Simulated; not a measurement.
**Cu(CO)(CN) (C₂CuNO): one molecule under many settings**

How do the results and run time of Cu(CO)(CN) (C₂CuNO) respond when the settings are drawn wide?

Program: an electronic-structure code, Gaussian basis. Level of theory: the settings change from run to run. These are calculated values, not measurements.

**1. The geometry**

The geometry comes from an earlier relaxation with PBE0-D4/def2-SVP; it is a stationary point.

5 atoms, charge 0, spin multiplicity 1.

Atoms are counted from 1 here; the program's logs count them from 0.

Bond lengths: Cu1–C2 1.841 Å, Cu1–C4 1.872 Å, C2–O3 1.127 Å, C4–N5 1.164 Å. Angles: C2–Cu1–C4 179.3°, Cu1–C2–O3 179.3°, Cu1–C4–N5 179.9°.

**2. r2SCANh/STO-3G**

Options: charge -1, multiplicity 2, restricted open-shell orbitals, atoms shaken by 0.08 Å, D3(BJ) dispersion, the search for lower states set to light.

in.yaml

```yaml
crystal:
  periodic: [false, false, false]
  atoms:
    - {symbol: Cu, position_ang: [0.028380, 0.045269, -0.100483]}
    - {symbol: C, position_ang: [0.001164, 0.068180, 1.793731]}
    - {symbol: O, position_ang: [0.115705, -0.006161, 2.966356]}
    - {symbol: C, position_ang: [0.080103, -0.021794, -1.881612]}
    - {symbol: N, position_ang: [0.081454, 0.041440, -3.035101]}
basis:
  gaussian: {orbitals: STO-3G}
total_charge: -1
magnetization: {spin_polarized: false, initial_magnetization: 1}
hamiltonian: {xc: {name: r2SCANh}, dispersion: d3bj}
scf: {lower_state_search: light}
output: {forces: true}
```

On the command line:

```
$ dft run in.yaml --threads 4 --pin off --events-out ev --progress --plain --max-ram 3916MiB
```

Output, shortened:

```text
Warning: the engine holds no damping parameters fitted to this dispersion correction and functional, so the run takes those fitted to r2scanh beside the three-body term, which d3bj leaves out (hamiltonian.dispersion, under Limitations)
Functional definition: r2SCANh
  name "r2SCANh"
  cite "Bursch, Neugebauer, Ehlert & Grimme, J. Chem. Phys. 156, 134105 (2022) doi:10.1063/5.0086040"
  cite "Furness, Kaplan, Ning, Perdew & Sun, J. Phys. Chem. Lett. 11, 8208 (2020) doi:10.1021/acs.jpclett.0c02405"
  cite "Furness, Kaplan, Ning, Perdew & Sun, J. Phys. Chem. Lett. 11, 9248 (2020) doi:10.1021/acs.jpclett.0c03077"
  parent r2scan
[...]
434 factors; integrals over basis functions are off by at most 1.2e-3 eV
[...]
a density is far from that of the atoms, so the factors are made again for it
469 factors; integrals over basis functions are off by at most 2.6e-5 eV
mean field -49662.18509974 eV, -1825.0516401773 hartree, gradient 1.2e-6 eV, S^2 0.750000; 0 other end points of the search recorded, 0 dependent functions left out
[...]
reference -49662.18510509 eV, -1825.0516403740 hartree; 29, 28 occupied and 9, 10 virtual orbitals, 469 factors
Total energy: -49662.21336560 eV, -1825.0526789285 hartree
Atom 0 at     0.028380     0.045269    -0.100483 Å, force    -0.073785    -0.077317     2.549257 eV/Å
Atom 1 at     0.001164     0.068180     1.793731 Å, force     0.062819    -0.070367   -12.276091 eV/Å
Atom 2 at     0.115705    -0.006161     2.966356 Å, force     0.189185    -0.135871     4.615153 eV/Å
Atom 3 at     0.080103    -0.021794    -1.881612 Å, force    -0.200228     0.034373    12.719057 eV/Å
Atom 4 at     0.081454     0.041440    -3.035101 Å, force     0.022009     0.249183    -7.607376 eV/Å
Dipole moment:    -0.027641    -0.007510     0.640422 e Å
```

Run time: 76 s. Hardware: 4 threads of AMD EPYC 7B13, shared host.

Largest force 12.721 eV/Å.

**3. BLYP/cc-pVDZ**

This run has D4 dispersion.

in.yaml

```yaml
crystal:
  periodic: [false, false, false]
  atoms:
    - {symbol: Cu, position_ang: [-0.001457, 0.014078, 0.020057]}
    - {symbol: C, position_ang: [0.004533, 0.018039, 1.860837]}
    - {symbol: O, position_ang: [0.009970, 0.006347, 2.987546]}
    - {symbol: C, position_ang: [-0.005939, -0.011335, -1.852158]}
    - {symbol: N, position_ang: [-0.007117, -0.027129, -3.016293]}
basis:
  gaussian: {orbitals: cc-pVDZ}
hamiltonian: {xc: {name: BLYP}, dispersion: d4}
output: {forces: true}
```

Same command.

Output, shortened:

```text
Functional definition: BLYP
  name "BLYP"
  cite "Becke, Phys. Rev. A 38, 3098 (1988) doi:10.1103/PhysRevA.38.3098"
  cite "Lee, Yang & Parr, Phys. Rev. B 37, 785 (1988) doi:10.1103/PhysRevB.37.785"
[...]
1231 factors; their error is unknown
[...]
mean field -50255.44150211 eV, -1846.8534108407 hartree, gradient 8.2e-6 eV, S^2 0.000000; 0 other end points of the search recorded, 0 dependent functions left out
[...]
reference -50255.44181071 eV, -1846.8534221818 hartree; 28, 28 occupied and 71, 71 virtual orbitals, 1231 factors
Total energy: -50255.66195090 eV, -1846.8615121843 hartree
Atom 0 at    -0.001457     0.014078     0.020057 Å, force    -0.001645    -0.002893     0.030458 eV/Å
Atom 1 at     0.004533     0.018039     1.860837 Å, force    -0.010153     0.013601    -2.737760 eV/Å
Atom 2 at     0.009970     0.006347     2.987546 Å, force     0.010952    -0.016279     2.643916 eV/Å
Atom 3 at    -0.005939    -0.011335    -1.852158 Å, force     0.003943     0.032759     2.016421 eV/Å
Atom 4 at    -0.007117    -0.027129    -3.016293 Å, force    -0.003097    -0.027188    -1.953034 eV/Å
Dipole moment:     0.002935     0.016308     1.331074 e Å
```

Wall time 0.85 s (4 threads of AMD EPYC 7B13, shared host).

Largest force 2.738 eV/Å, dipole 6.39 D.

**4. revPBE0/ANO-RCC-VTZP**

Options: atoms shaken by 0.15 Å, D3(BJ) with three-body dispersion, relativity set to scalar.

in.yaml

```yaml
crystal:
  periodic: [false, false, false]
  atoms:
    - {symbol: Cu, position_ang: [-0.010418, -0.164146, 0.120123]}
    - {symbol: C, position_ang: [0.093661, 0.054316, 1.689668]}
    - {symbol: O, position_ang: [0.079127, 0.076832, 3.071220]}
    - {symbol: C, position_ang: [-0.158986, -0.124830, -1.950186]}
    - {symbol: N, position_ang: [0.246535, -0.201215, -3.120439]}
basis:
  gaussian: {orbitals: ANO-RCC-VTZP}
hamiltonian: {xc: {name: revPBE0}, dispersion: d3bjatm, pseudopotentials: {relativity: scalar}}
scf: {omitted_lower_state_checks: [starts]}
```

Same command.

Output, shortened:

```text
Functional definition: revPBE0
  name "revPBE0"
  cite "Zhang & Yang, Phys. Rev. Lett. 80, 890 (1998) doi:10.1103/PhysRevLett.80.890"
  cite "Adamo & Barone, J. Chem. Phys. 110, 6158 (1999) doi:10.1063/1.478522"
  cite "Perdew, Burke & Ernzerhof, Phys. Rev. Lett. 77, 3865 (1996) doi:10.1103/PhysRevLett.77.3865"
[...]
1504 factors; their error is unknown
[...]
mean field -50636.58069276 eV, -1860.8600177517 hartree, gradient 6.1e-5 eV, S^2 0.000000; 0 other end points of the search recorded, 0 dependent functions left out
reference -50636.58075124 eV, -1860.8600199009 hartree; 28, 28 occupied and 151, 151 virtual orbitals, 1504 factors
Total energy: -50636.78446433 eV, -1860.8675062189 hartree
Relativity: scalar
Checks for a lower state left out: starts
```

Run time: 3 s. Hardware: 4 threads of AMD EPYC 7B13, shared host.

**5. The runs in one table**

```csv
level,charge,multiplicity,geometry,functions,energy (eV),time
r2SCANh/STO-3G,-1,2,shaken,38,-49662.213,76 s
BLYP/cc-pVDZ,0,1,relaxed,99,-50255.662,0.85 s
revPBE0/ANO-RCC-VTZP,0,1,shaken,179,-50636.784,3 s
```

**6. What came out**

```
quantity                 value
    runs                     3
quickest  BLYP/cc-pVDZ, 0.85 s
 slowest  r2SCANh/STO-3G, 76 s
```

The runs differ in state or geometry as well as level, so their energies can't be set against each other. r2SCANh/STO-3G took 89 times as long as BLYP/cc-pVDZ. The jobs differ in tasks and options as well as level. At the PBE0-D4/def2-SVP geometry and in the same state, runs without warnings or point charges leave forces up to 2.74 eV/Å (BLYP/cc-pVDZ).
